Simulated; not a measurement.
# Ca3Sn2N: from a guess to a relaxed structure, part 3 of 3

The task: take a trial cell of Ca3Sn2N to zero force and stress.

DFT PBE, scalar-relativistic, plane waves, PAW.

### 4 Another rough relaxation

The end of the coarse run is made exact in the group found at a tolerance of 0.06 Å and reduced to its primitive cell.

Input file input.yaml:

```yaml
crystal:
  lattice:
    - [5.3052994123, 0.0, 0.0]
    - [-2.6526497062, 4.5945240658, 0.0]
    - [0.0, 0.0, 5.8810492356]
  atoms:
    - { symbol: Ca, position: [0.0, 0.0, 0.5] }
    - { symbol: Ca, position: [0.3333333333, 0.6666666667, 0.0] }
    - { symbol: Ca, position: [0.3333333333, 0.6666666667, 0.5] }
    - { symbol: Sn, position: [0.6666666667, 0.3333333333, 0.2519676638] }
    - { symbol: Sn, position: [0.6666666667, 0.3333333333, 0.7480323362] }
    - { symbol: "N", position: [0.0, 0.0, 0.0] }
basis:
  ecutwfc: 420
kpoints:
  mp_grid: { grid: [6, 6, 4] }
hamiltonian:
  xc: pbe
scf:
  occupations: { method: gaussian, width: 0.1 }
  lower_state_search: "off"
output:
  forces: true
  stress: true
  eigenvalues: true
relax:
  adjacent_minimum: "off"
  f_tol: 0.04
  max_steps: 70
  cell: { stress_tol: 0.4 }
```

Command:

```sh
$ dft run input.yaml --threads 1 --pin off --max-ram 2560MiB --backend cpu --events-out ev --progress --plain --runs-dir out
```

The log of the run, cut to the lines that bear on the results:

```text
[...]
relax step   4: F+E_penalty+E_count = -17881.13527966 eV  Δ(F+E_penalty+E_count) = -2.639e-3 eV  max|allowed force component| = 2.007e-2 eV/Å  Δτ_max = 0.0000 Å  P = +0.047 GPa  Ω = 145.495 Å³  stress off target by 2.46e-1 GPa  SCF on the basis re-selected at this cell (its energy is not [...]
SCF converged after 6 iterations
Free energy (F): -17881.135280 eV
[...]
E sigma→0 (E₀):  -17881.119051 eV
[...]
    - { symbol: Ca, position: [0.33333333333333326, 0.6666666666666666, -1.4471075452707056e-34] }
    - { symbol: Ca, position: [0.33333333333333326, 0.6666666666666666, 0.5] }
    - { symbol: Sn, position: [0.6666666666666665, 0.3333333333333333, 0.25222699463030274] }
    - { symbol: Sn, position: [0.6666666666666665, 0.3333333333333333, 0.7477730053696972] }
    - { symbol: N, position: [1.7446017124650447e-33, -1.793156418435312e-34, -2.729005583914239e-35] }
```

Run time: 47 s. Hardware: 1 thread of Arm Neoverse V1, shared host; peak memory 0.4 GiB.

### 5 Full relaxation

The end of the coarse run is made exact in the group found at a tolerance of 0.06 Å and reduced to its primitive cell.

Input file input.yaml:

```yaml
crystal:
  lattice:
    - [5.1993619573, 0.0, 0.0]
    - [-2.5996809786, 4.5027795385, 0.0]
    - [0.0, 0.0, 6.2146501465]
  atoms:
    - { symbol: Ca, position: [0.0, 0.0, 0.5] }
    - { symbol: Ca, position: [0.3333333333, 0.6666666667, 0.0] }
    - { symbol: Ca, position: [0.3333333333, 0.6666666667, 0.5] }
    - { symbol: Sn, position: [0.6666666667, 0.3333333333, 0.2522269946] }
    - { symbol: Sn, position: [0.6666666667, 0.3333333333, 0.7477730054] }
    - { symbol: "N", position: [0.0, 0.0, 0.0] }
basis:
  ecutwfc: 420
kpoints:
  mp_grid: { grid: [12, 12, 6] }
hamiltonian:
  xc: pbe
scf:
  occupations: { method: gaussian, width: 0.1 }
output:
  forces: true
  stress: true
  eigenvalues: true
relax:
  adjacent_minimum: "off"
  f_tol: 0.01
  max_steps: 80
  cell: { stress_tol: 0.05 }
```

Command:

```sh
$ dft run input.yaml --threads 1 --pin off --max-ram 2560MiB --backend cpu --events-out ev --progress --plain --runs-dir out
```

The log of the run:

```text
Warning: RAYON_NUM_THREADS=1 ignored (pool sized by the plan → 1); use --threads N
[... 10 set-up lines as earlier in the session ...]
Crystal: 6 atoms, lattice volume = 145.495 Å³
Basis set: ecut = 420 eV, 2847 PW (Γ), exchange–correlation on 72×72×90 points (8 copies of the dense FFT grid, shifted against one another)
Bands: 38, of which v1, the nominal top of the filled ones, is band 32 counted from 1 (31 counted from 0)
[... 1 set-up line as earlier in the session ...]
Space group: P-6m2 (ITA 187), of the structure as read, at distance tolerance 5.3e-5 Å
k-points: 76 of 864 (time reversal used)
[... 10 set-up lines as earlier in the session ...]
SCF iter   1: F=—  HF=-17881.132626 eV  |F-HF|=—  |Δ(HF+E_count)|=         —  Δρ=4.91e-3  dr2=6.44e-2  ethr=1.77e-3  ⟨swp⟩=10.1  Hψ=14621  notcnv=0
preconditioner: auto → Kerker (q_TF=auto, 2.373 Å⁻¹)  [metal: Δε(μ)=0.013 eV  Ē_g=17.164 eV  σ=0.100 eV  W_gap=0.07  n_scr=22 (ndim 8)  ℏωp=23.2 eV  f_vac=0.000  D(μ)=5.58/eV (n_scr^D=52)]
SCF iter   2: F=—  HF=-17881.128049 eV  |F-HF|=—  |Δ(HF+E_count)|=   4.58e-3  Δρ=1.98e-3  dr2=1.06e-2  ethr=1.02e-4  ⟨swp⟩=1.3  Hψ=3552  notcnv=0
SCF iter   3: F=—  HF=-17881.126798 eV  |F-HF|=—  |Δ(HF+E_count)|=   1.25e-3  Δρ=5.21e-4  dr2=8.25e-4  ethr=1.69e-5  ⟨swp⟩=2.0  Hψ=3233  notcnv=0
SCF iter   4: F=—  HF=-17881.126693 eV  |F-HF|=—  |Δ(HF+E_count)|=   1.05e-4  Δρ=1.18e-4  dr2=3.96e-5  ethr=1.31e-6  ⟨swp⟩=2.0  Hψ=3500  notcnv=0
SCF iter   5: F=—  HF=-17881.126700 eV  |F-HF|=—  |Δ(HF+E_count)|=   6.86e-6  Δρ=4.19e-5  dr2=3.38e-6  ethr=6.29e-8  ⟨swp⟩=3.0  Hψ=5271  notcnv=0  defer=6
SCF iter   6: F=—  HF=-17881.126700 eV  |F-HF|=—  |Δ(HF+E_count)|=   5.29e-8  Δρ=1.36e-5  dr2=4.70e-7  ethr=5.36e-9  ⟨swp⟩=2.0  Hψ=4304  notcnv=0  defer=15
SCF iter   7: F=-17881.126700 eV  HF=-17881.126700 eV  |F-HF|=1.60e-9  |Δ(HF+E_count)|=   7.95e-8  Δρ=3.57e-6  dr2=2.52e-8  ethr=1.59e-10  ⟨swp⟩=11.0  Hψ=14240  notcnv=0
SCF 1 converged in 7 iterations: F = -17881.126700 eV  dr2 = 2.52e-8
relax step   1: F+E_penalty+E_count = -17881.12669983 eV  Δ(F+E_penalty+E_count) = +0.000e0 eV  max|allowed force component| = 1.542e-2 eV/Å  Δτ_max = 0.0000 Å  P = +0.060 GPa  Ω = 145.495 Å³  (7 SCF iters, dr2 threshold 1.00e-7 eV, accepted)
Crystal: 6 atoms, lattice volume = 145.809 Å³
Basis set: ecut = 420 eV, 2859 PW (Γ), exchange–correlation on 72×72×90 points (8 copies of the dense FFT grid, shifted against one another)
[... 2 set-up lines as earlier in the session ...]
iter 1 solved again at ethr=8.47e-6 eV; its pass at ethr=3.10e-3 eV (dr2=5.34e-3 eV) is discarded
SCF iter   1: F=—  HF=-17881.137836 eV  |F-HF|=—  |Δ(HF+E_count)|=         —  Δρ=1.51e-3  dr2=5.39e-3  ethr=8.47e-6  ⟨swp⟩=1.3  Hψ=17033  notcnv=0
preconditioner: auto → Kerker (q_TF=auto, 2.372 Å⁻¹)  [metal: Δε(μ)=0.016 eV  Ē_g=17.126 eV  σ=0.100 eV  W_gap=0.09  n_scr=22 (ndim 8)  ℏωp=23.2 eV  f_vac=0.000  D(μ)=5.37/eV (n_scr^D=40)]
SCF iter   2: F=—  HF=-17881.137225 eV  |F-HF|=—  |Δ(HF+E_count)|=   6.11e-4  Δρ=7.69e-4  dr2=1.93e-3  ethr=8.47e-6  ⟨swp⟩=1.0  Hψ=2891  notcnv=0
SCF iter   3: F=—  HF=-17881.136883 eV  |F-HF|=—  |Δ(HF+E_count)|=   3.42e-4  Δρ=1.58e-4  dr2=6.93e-5  ethr=3.06e-6  ⟨swp⟩=2.0  Hψ=3409  notcnv=0
SCF iter   4: F=—  HF=-17881.136884 eV  |F-HF|=—  |Δ(HF+E_count)|=   6.39e-7  Δρ=3.57e-5  dr2=2.48e-6  ethr=1.10e-7  ⟨swp⟩=2.0  Hψ=3468  notcnv=0
iter 5 did not close the SCF: its close was put off for the readings that it lacked (scf_convergence_deferred on its scf_iter line)
SCF iter   5: F=-17881.136884 eV  HF=-17881.136884 eV  |F-HF|=8.60e-8  |Δ(HF+E_count)|=   6.58e-7  Δρ=1.27e-5  dr2=3.53e-7  ethr=3.94e-9  ⟨swp⟩=2.0  Hψ=5103  notcnv=0
SCF iter   6: F=-17881.136884 eV  HF=-17881.136884 eV  |F-HF|=8.79e-9  |Δ(HF+E_count)|=   2.85e-8  Δρ=3.23e-6  dr2=1.87e-8  ethr=5.60e-10  ⟨swp⟩=4.2  Hψ=11753  notcnv=0
SCF 2 converged in 6 iterations: F = -17881.136884 eV  dr2 = 1.87e-8
relax step   2: F+E_penalty+E_count = -17881.13688422 eV  Δ(F+E_penalty+E_count) = -1.018e-2 eV  max|allowed force component| = 3.776e-2 eV/Å  Δτ_max = 0.0039 Å  P = +0.014 GPa  Ω = 145.809 Å³  energy of the carried Pulay correction = -1.452e-4 eV  (6 SCF iters, dr2 threshold 6.00e-7 eV, accepted)
Crystal: 6 atoms, lattice volume = 145.966 Å³
iter 1 solved again at ethr=1.19e-6 eV; its pass at ethr=3.10e-3 eV (dr2=7.47e-4 eV) is discarded
SCF iter   1: F=—  HF=-17881.137845 eV  |F-HF|=—  |Δ(HF+E_count)|=         —  Δρ=7.54e-4  dr2=8.48e-4  ethr=1.19e-6  ⟨swp⟩=3.0  Hψ=15755  notcnv=0
preconditioner: auto → Kerker (q_TF=auto, 2.372 Å⁻¹)  [metal: Δε(μ)=0.010 eV  Ē_g=17.131 eV  σ=0.100 eV  W_gap=0.06  n_scr=22 (ndim 8)  ℏωp=23.2 eV  f_vac=0.000  D(μ)=5.11/eV (n_scr^D=40)]
SCF iter   2: F=—  HF=-17881.137727 eV  |F-HF|=—  |Δ(HF+E_count)|=   1.17e-4  Δρ=4.05e-4  dr2=3.39e-4  ethr=1.19e-6  ⟨swp⟩=1.2  Hψ=2906  notcnv=0
SCF iter   3: F=—  HF=-17881.137656 eV  |F-HF|=—  |Δ(HF+E_count)|=   7.11e-5  Δρ=7.27e-5  dr2=1.95e-5  ethr=5.39e-7  ⟨swp⟩=2.0  Hψ=3318  notcnv=0
SCF iter   4: F=—  HF=-17881.137659 eV  |F-HF|=—  |Δ(HF+E_count)|=   2.33e-6  Δρ=1.75e-5  dr2=3.65e-7  ethr=3.10e-8  ⟨swp⟩=2.0  Hψ=3449  notcnv=0
iter 5 did not close the SCF: its close was put off for the readings that it lacked (scf_convergence_deferred on its scf_iter line)
SCF iter   5: F=-17881.137659 eV  HF=-17881.137659 eV  |F-HF|=3.23e-8  |Δ(HF+E_count)|=   4.70e-8  Δρ=5.52e-6  dr2=7.55e-8  ethr=5.80e-10  ⟨swp⟩=2.0  Hψ=4892  notcnv=0
SCF iter   6: F=-17881.137659 eV  HF=-17881.137659 eV  |F-HF|=3.04e-9  |Δ(HF+E_count)|=   4.58e-9  Δρ=1.62e-6  dr2=6.71e-9  ethr=1.20e-10  ⟨swp⟩=4.5  Hψ=11920  notcnv=0
SCF 3 converged in 6 iterations: F = -17881.137659 eV  dr2 = 6.71e-9
relax step   3: F+E_penalty+E_count = -17881.13765863 eV  Δ(F+E_penalty+E_count) = -7.744e-4 eV  max|allowed force component| = 3.513e-2 eV/Å  Δτ_max = 0.0142 Å  P = +0.031 GPa  Ω = 145.966 Å³  energy of the carried Pulay correction = -2.176e-4 eV  (6 SCF iters, dr2 threshold 1.24e-7 eV, accepted)
Crystal: 6 atoms, lattice volume = 146.052 Å³
iter 1 solved again at ethr=7.53e-8 eV; its pass at ethr=3.10e-3 eV (dr2=4.74e-5 eV) is discarded
SCF iter   1: F=—  HF=-17881.137813 eV  |F-HF|=—  |Δ(HF+E_count)|=         —  Δρ=1.89e-4  dr2=4.96e-5  ethr=7.53e-8  ⟨swp⟩=3.0  Hψ=15199  notcnv=0
preconditioner: auto → Kerker (q_TF=auto, 2.372 Å⁻¹)  [metal: Δε(μ)=0.017 eV  Ē_g=17.133 eV  σ=0.100 eV  W_gap=0.10  n_scr=22 (ndim 8)  ℏωp=23.2 eV  f_vac=0.000  D(μ)=5.23/eV (n_scr^D=40)]
SCF iter   2: F=—  HF=-17881.137813 eV  |F-HF|=—  |Δ(HF+E_count)|=   6.54e-7  Δρ=1.10e-4  dr2=1.62e-5  ethr=7.53e-8  ⟨swp⟩=1.0  Hψ=2888  notcnv=0
SCF iter   3: F=—  HF=-17881.137811 eV  |F-HF|=—  |Δ(HF+E_count)|=   2.16e-6  Δρ=1.37e-5  dr2=5.70e-7  ethr=2.56e-8  ⟨swp⟩=2.0  Hψ=3535  notcnv=0
iter 4 did not close the SCF: its close was put off for the readings that it lacked (scf_convergence_deferred on its scf_iter line)
SCF iter   4: F=-17881.137811 eV  HF=-17881.137811 eV  |F-HF|=4.23e-8  |Δ(HF+E_count)|=   3.21e-8  Δρ=4.90e-6  dr2=7.29e-8  ethr=9.05e-10  ⟨swp⟩=2.4  Hψ=4376  notcnv=0
iter 5 did not close the SCF: its close was put off for the readings that it lacked (scf_convergence_deferred on its scf_iter line)
SCF iter   5: F=-17881.137811 eV  HF=-17881.137811 eV  |F-HF|=3.97e-9  |Δ(HF+E_count)|=   9.47e-9  Δρ=1.43e-6  dr2=4.83e-9  ethr=1.16e-10  ⟨swp⟩=2.0  Hψ=4376  notcnv=0
SCF iter   6: F=-17881.137811 eV  HF=-17881.137811 eV  |F-HF|=3.35e-10  |Δ(HF+E_count)|=   1.01e-9  Δρ=4.59e-7  dr2=5.49e-10  ethr=7.67e-12  ⟨swp⟩=2.0  Hψ=9051  notcnv=0
SCF 4 converged in 6 iterations: F = -17881.137811 eV  dr2 = 5.49e-10
relax step   4: F+E_penalty+E_count = -17881.13781059 eV  Δ(F+E_penalty+E_count) = -1.520e-4 eV  max|allowed force component| = 2.710e-3 eV/Å  Δτ_max = 0.0053 Å  P = -0.009 GPa  Ω = 146.052 Å³  energy of the carried Pulay correction = -2.575e-4 eV  (6 SCF iters, dr2 threshold 7.71e-8 eV, accepted)
Initial wavefunctions: pseudopotential atomic-orbital guess (no wavefunctions were taken with the density)
iter 1 solved again at ethr=7.46e-7 eV; its pass at ethr=3.10e-3 eV (dr2=4.70e-4 eV) is discarded
SCF iter   1: F=—  HF=-17881.138168 eV  |F-HF|=—  |Δ(HF+E_count)|=         —  Δρ=4.11e-5  dr2=2.63e-7  ethr=7.46e-7  ⟨swp⟩=3.0  Hψ=21620  notcnv=0
eigensolver tolerance schedule: the retry pair's looser diagonalisation over-reported the residual by 1784.39 of it (diagonalisation noise at 0.75 of the residual, at the tolerance the schedule requests for it); recorded, not acted on — ethr = c·dr2/N_el stays at c = 1.0e-1
preconditioner: auto → Kerker (q_TF=auto, 2.372 Å⁻¹)  [metal: Δε(μ)=0.017 eV  Ē_g=17.132 eV  σ=0.100 eV  W_gap=0.10  n_scr=22 (ndim 8)  ℏωp=23.2 eV  f_vac=0.000  D(μ)=5.23/eV (n_scr^D=40)]
SCF iter   2: F=—  HF=-17881.138178 eV  |F-HF|=—  |Δ(HF+E_count)|=   9.88e-6  Δρ=2.17e-5  dr2=6.80e-8  ethr=4.18e-10  ⟨swp⟩=2.9  Hψ=5622  notcnv=0
SCF iter   3: F=—  HF=-17881.138179 eV  |F-HF|=—  |Δ(HF+E_count)|=   8.12e-7  Δρ=1.89e-6  dr2=2.96e-9  ethr=1.08e-10  ⟨swp⟩=2.0  Hψ=4560  notcnv=0
SCF iter   4: F=—  HF=-17881.138179 eV  |F-HF|=—  |Δ(HF+E_count)|=   2.28e-9  Δρ=5.94e-7  dr2=3.30e-10  ethr=4.71e-12  ⟨swp⟩=2.0  Hψ=4378  notcnv=0
iter 5 did not close the SCF: its close was put off for the readings that it lacked (scf_convergence_deferred on its scf_iter line)
SCF iter   5: F=-17881.138179 eV  HF=-17881.138179 eV  |F-HF|=3.64e-12  |Δ(HF+E_count)|=  1.75e-10  Δρ=1.37e-7  dr2=2.43e-11  ethr=1.00e-12  ⟨swp⟩=2.0  Hψ=3597  notcnv=0
SCF iter   6: F=-17881.138179 eV  HF=-17881.138179 eV  |F-HF|=3.64e-12  |Δ(HF+E_count)|=    0.00e0  Δρ=3.69e-8  dr2=3.12e-12  ethr=1.00e-12  ⟨swp⟩=3.7  Hψ=9871  notcnv=0
SCF 5 converged in 6 iterations: F = -17881.138179 eV  dr2 = 3.12e-12
relax step   5: F+E_penalty+E_count = -17881.13817899 eV  Δ(F+E_penalty+E_count) = -3.684e-4 eV  max|allowed force component| = 2.677e-3 eV/Å  Δτ_max = 0.0000 Å  P = -0.007 GPa  Ω = 146.052 Å³  stress off target by 1.05e-2 GPa  SCF on the basis re-selected at this cell (its energy is not comparable with the rows above)  (6 SCF iters)
basis re-selected at this cell: Δ(F+E_penalty+E_count) = -3.684e-4 eV, ΔP = +0.002 GPa vs the last step (what re-selecting the basis moved, of the pressure what is left beyond the Pulay correction that the steps carried, after the strain that the cell walked since its last selection, with what the two solves' SCF thresholds leave and, on support functions, any second-order correction that the steps lacked; it is no measure of the basis error at this ecutwfc). This SCF's stress stands 1.05e-2 GPa from its target on what of the cell is left free (relax.cell.stress_tol is 5.00e-2 GPa) and its largest allowed force component is 2.68e-3 eV/Å (relax.f_tol is 1.00e-2 eV/Å): within both
SCF converged after 6 iterations
Free energy (F): -17881.138179 eV
Harris-Foulkes:  -17881.138179 eV  (|F-HF|=3.64e-12)
Internal energy: -17881.112046 eV  (E = F + TS)
E sigma→0 (E₀):  -17881.125112 eV
Entropy (-TS):   -0.026133 eV (-4.356 meV/atom)
Fermi energy:    8.847244 eV
--- Per-component energies (eV) ---
  E_band       = -588.141111
  E_kinetic    = 1332.061934
  E_local      = -4112.201832  (includes V_loc(G=0)·N_el)
  E_nonlocal   = 173.816901
  E_hartree    = 1860.981022
  E_xc         = -1235.200023
  E_vxc        = -779.900023  (∫ρ·V_xc dr)
  E_paw        = -10974.790801  (= ΣΔE_a)
  E_vpaw       = -923.880192  (= ΣTr[D̂ρ^β])
  E_aug_tail   = 0.000060  (compensation charges beyond the density's cutoff)
  E_ewald      = -4925.779305
  E_smearing   = -0.026133  (= −TS)
  E_closure    = 0.000000  (closes the sum)
  Σ components = -17881.138179   (vs F -17881.138179, Δ=0.00e0)
--- Forces (eV/Å), atoms counted from 1 ---
  atom   1  Ca     0.00000000     0.00000000     0.00000000
  atom   2  Ca    -0.00000000    -0.00000000    -0.00000000
  atom   3  Ca    -0.00000000     0.00000000    -0.00000000
  atom   4  Sn    -0.00000000     0.00000000     0.00267659
  atom   5  Sn    -0.00000000    -0.00000000    -0.00267659
  atom   6  N     -0.00000000     0.00000000    -0.00000000
  max |Σ_I F_I| component: 2.44e-16 eV/Å
--- Stress (GPa, compression-positive) ---
       -0.005202       0.000000      -0.000000
        0.000000      -0.005202       0.000000
       -0.000000       0.000000      -0.010543
  P = ⅓ Tr σ = -0.0070 GPa (-0.070 kbar)
--- Band table (eV; the first three rows and the last of 76) ---
  k-point 0: bands = ["-32.8229", "-32.5386", "-32.2970", "-14.1049", "-14.1049", "-14.0250", "-13.5180", "-13.5180", "-13.4479", "-13.3469", "-13.2431", "-13.2431", "-12.3327", "-12.2124", "-12.2124", "-12.1360", "-12.1360", "-12.1132", "-12.1132", "-12.1131", "-12.1131", "-12.0682", "-3.1214", "0.5338", "3.3165", "5.7235", "6.7110", "6.7110", "8.1690", "8.1690", "8.2924", "9.0334", "9.0746", "9.0746", "10.1941", "10.1941", "11.0104", "11.0104"]
  k-point 1: bands = ["-32.8225", "-32.5385", "-32.2975", "-14.1046", "-14.1046", "-13.9987", "-13.5179", "-13.5179", "-13.4493", "-13.3751", "-13.2436", "-13.2436", "-12.3155", "-12.2074", "-12.2074", "-12.1402", "-12.1402", "-12.1141", "-12.1141", "-12.1131", "-12.1131", "-12.0856", "-3.1118", "0.5955", "2.9309", "6.2672", "6.7778", "6.7778", "8.0477", "8.0477", "8.2252", "9.0724", "9.0724", "9.2625", "10.2491", "10.2491", "10.9926", "10.9926"]
  k-point 2: bands = ["-32.8217", "-32.5384", "-32.2986", "-14.1040", "-14.1040", "-13.9369", "-13.5176", "-13.5176", "-13.4633", "-13.4294", "-13.2446", "-13.2446", "-12.2694", "-12.1939", "-12.1939", "-12.1528", "-12.1528", "-12.1321", "-12.1150", "-12.1150", "-12.1135", "-12.1135", "-3.0924", "0.7565", "2.3276", "6.9588", "6.9588", "7.0995", "7.7645", "7.7645", "8.4484", "9.0669", "9.0669", "9.7550", "10.4129", "10.4129", "10.9030", "10.9030"]
  k-point 75: bands = ["-32.7904", "-32.5707", "-32.2989", "-14.1875", "-13.8950", "-13.8815", "-13.7331", "-13.4946", "-13.4602", "-13.4212", "-13.2500", "-13.2435", "-12.2230", "-12.1844", "-12.1818", "-12.1809", "-12.1705", "-12.1619", "-12.1190", "-12.1178", "-12.1151", "-12.1148", "-2.9570", "1.4466", "1.8731", "5.9448", "5.9875", "6.5724", "7.8743", "8.2206", "8.6759", "9.0867", "9.1929", "9.2284", "10.4334", "10.6261", "10.9236", "11.0592"]
--- Relaxed structure (4 steps of the walk, 4 accepted, 1 SCFs on fresh bases) ---
  F+E_penalty+E_count = -17881.13817899 eV   max|allowed force component| = 2.677e-3 eV/Å   (the final SCF, on the basis selected at the relaxed cell)
  cell:  # Å, volume = 146.0522 Å³
    - [5.15868294993594, -2.864165000454052e-11, -4.4424053422674255e-34]
    - [-2.5793414749431656, 4.467550484728492, -1.426695110204267e-33]
    - [-5.309881335152185e-34, -2.2756634293509364e-33, 6.337236334325438]
  atoms:
    - { symbol: Ca, position: [5.567032015857166e-34, -9.362320806463553e-34, 0.5] }
    - { symbol: Ca, position: [0.3333333333333333, 0.6666666666666666, -1.2793666166450492e-19] }
    - { symbol: Ca, position: [0.3333333333333333, 0.6666666666666666, 0.5] }
    - { symbol: Sn, position: [0.6666666666666665, 0.3333333333333333, 0.2542814953682019] }
    - { symbol: Sn, position: [0.6666666666666665, 0.3333333333333333, 0.7457185046317981] }
    - { symbol: N, position: [-1.0837676955992422e-33, 1.1168250708191043e-33, -1.2793666166450492e-19] }
```

Wall time 3.7 min (1 thread of Arm Neoverse V1, shared host); peak memory 0.57 GiB.

Relaxation path:

| step | E - E(step 1) (eV/cell) | largest force component (eV/Å) | pressure (GPa) | volume (Å³) |
| --- | --- | --- | --- | --- |
| 1 | 0.0000 | 0.0154 | 0.06 | 145.49 |
| 2 | -0.0102 | 0.0378 | 0.01 | 145.81 |
| 3 | -0.0110 | 0.0351 | 0.03 | 145.97 |
| 4 | -0.0111 | 0.0027 | -0.01 | 146.05 |
| 5 | -0.0115 | 0.0027 | -0.01 | 146.05 |

Step 1 is the start. Step 5 repeats the geometry before it on a plane-wave basis chosen anew for that cell, so its energy need not be comparable with the rows above.

|  | before | after | change |
| --- | --- | --- | --- |
| a (Å) | 5.199 | 5.159 | -0.8 % |
| b (Å) | 5.199 | 5.159 | -0.8 % |
| c (Å) | 6.215 | 6.337 | +2.0 % |
| volume (Å³/atom) | 24.25 | 24.34 | +0.4 % |
| shortest distance (Å) | 3.002 | 2.978 | -0.8 % |
| space group (0.01 Å) | P-6m2 | P-6m2 | same |

The run keeps the 12 symmetry operations of the start, so it could not have lowered the symmetry.

### 6 Outcome

What follows sums up all 3 parts. Changes of volume or cell count from the first structure of part 1.

| quantity | value |
| --- | --- |
| symmetry at the end (tolerance 0.05 Å) | space group P-6m2 (No. 187) |
| conventional cell | a = 5.159 Å, b = 5.159 Å, c = 6.337 Å, α = 90.00°, β = 90.00°, γ = 120.00° |
| volume | 24.34 Å³/atom |
| energy over the elements (uncorrected; H, N, O, F and Cl as molecules), grey Sn | +0.32 eV/atom |
| gap on the mesh | none (metal) |

**Reading.** The space group P-6m2 (No. 187) is kept, and the volume per atom grows by 6.9 % from the first guess. The formation energy is positive, so the separate elements lie lower. No finished test with a distortion of lower symmetry is shown, so the end may be a saddle point. The final runs have no spin polarisation, so a magnetic state may lie lower.
